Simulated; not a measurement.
This script for the DFT code, driven from Python starts 3 runs on ZnS, space group P6_3mc. What input does the engine get in each?

`xc_zns.py`
```python
import csv
import warnings

import dft as az


def main() -> None:
    warnings.simplefilter('ignore', az.DeckWarning)

    lattice = az.Lattice.of(
        (3.811, 0.0, 0.0),
        (-1.9055, 3.300423, 0.0),
        (0.0, 0.0, 6.234),
    )
    sites = [
        ('Zn', (1 / 3, 2 / 3, 0.0)),
        ('Zn', (2 / 3, 1 / 3, 0.5)),
        ('S', (1 / 3, 2 / 3, 0.385)),
        ('S', (2 / 3, 1 / 3, 0.885)),
    ]
    xtal = az.Crystal(lattice=lattice)
    for symbol, position in sites:
        xtal = xtal.atom(symbol, position)

    calc = xtal.calculation()
    calc = calc.occupations(az.OccupationsMethod.FIXED)
    calc = calc.pseudopotentials('paw')
    calc = calc.basis(17 * az.Ha).kpoints(6, 6, 4)
    calc = calc.forces()
    calc = calc.stress()

    rows = []
    for value in ['r2scan', 'pbe', 'lda']:
        summary = calc.functional(value).run(threads=1, backend='cpu').report
        rows.append((value, summary['free_energy_ev'] / len(summary['lattice']['sites']), summary['n_iterations'], sum(summary['stress_gpa'][i][i] for i in range(3)) / 3, max(abs(f) for row in summary['forces_ev_ang'] for f in row), summary['n_kpoints']))

    with open('xc.csv', 'w', newline='') as handle:
        writer = csv.writer(handle)
        writer.writerow(['functional', 'F/atom (eV)', 'iterations', 'P (GPa)', 'max component (eV/A)', 'k-points'])
        writer.writerows([round(v, 5) if isinstance(v, float) else v for v in row] for row in rows)
    print(open('xc.csv').read())


if __name__ == '__main__':
    main()
```

Run 1:
```yaml
crystal:
  lattice:
    - [3.811, 0.0, 0.0]
    - [-1.9055, 3.300423, 0.0]
    - [0.0, 0.0, 6.234]
  atoms:
    - { symbol: Zn, position: [0.3333333333333333, 0.6666666666666666, 0.0] }
    - { symbol: Zn, position: [0.6666666666666666, 0.3333333333333333, 0.5] }
    - { symbol: S, position: [0.3333333333333333, 0.6666666666666666, 0.385] }
    - { symbol: S, position: [0.6666666666666666, 0.3333333333333333, 0.885] }
basis:
  ecutwfc: 462.593566181796
kpoints:
  mp_grid:
    grid: [6, 6, 4]
hamiltonian:
  xc: r2scan
  pseudopotentials:
    kind: paw
scf:
  occupations:
    method: fixed
output:
  forces: true
  stress: true
```

Run 2, against run 1:
```diff
-  xc: r2scan
+  xc: pbe
```

Run 3, against run 1:
```diff
-  xc: r2scan
+  xc: lda
```

Output of `python xc_zns.py`:
```text
functional,F/atom (eV),iterations,P (GPa),max component (eV/A),k-points
r2scan,-2116.71593,7,0.12855,0.31785,21
pbe,-2111.35532,6,2.33433,0.32063,21
lda,-2058.69759,7,-3.90276,0.29606,21
```

Caveats:
- The cutoff lies under the one recommended for these potentials in some of the runs.
- Under the recommended cutoff a pressure can be off by several GPa, even in sign.
- Pressure is positive in compression.
- The starting cell is as deposited in a crystallographic database; the results hold for this polymorph, which needn't be the stable one.
- Total energies of different functionals can't be compared; pressures, moments and gaps at this one structure can.
- The script silences the warnings on its input, which a real study should read.
- The whole script took 17 s on 1 thread of Intel(R) Xeon(R) Platinum 8259CL CPU @ 2.50GHz (Skylake/Cascade Lake), with other jobs on the host, peak memory 0.53 GiB.
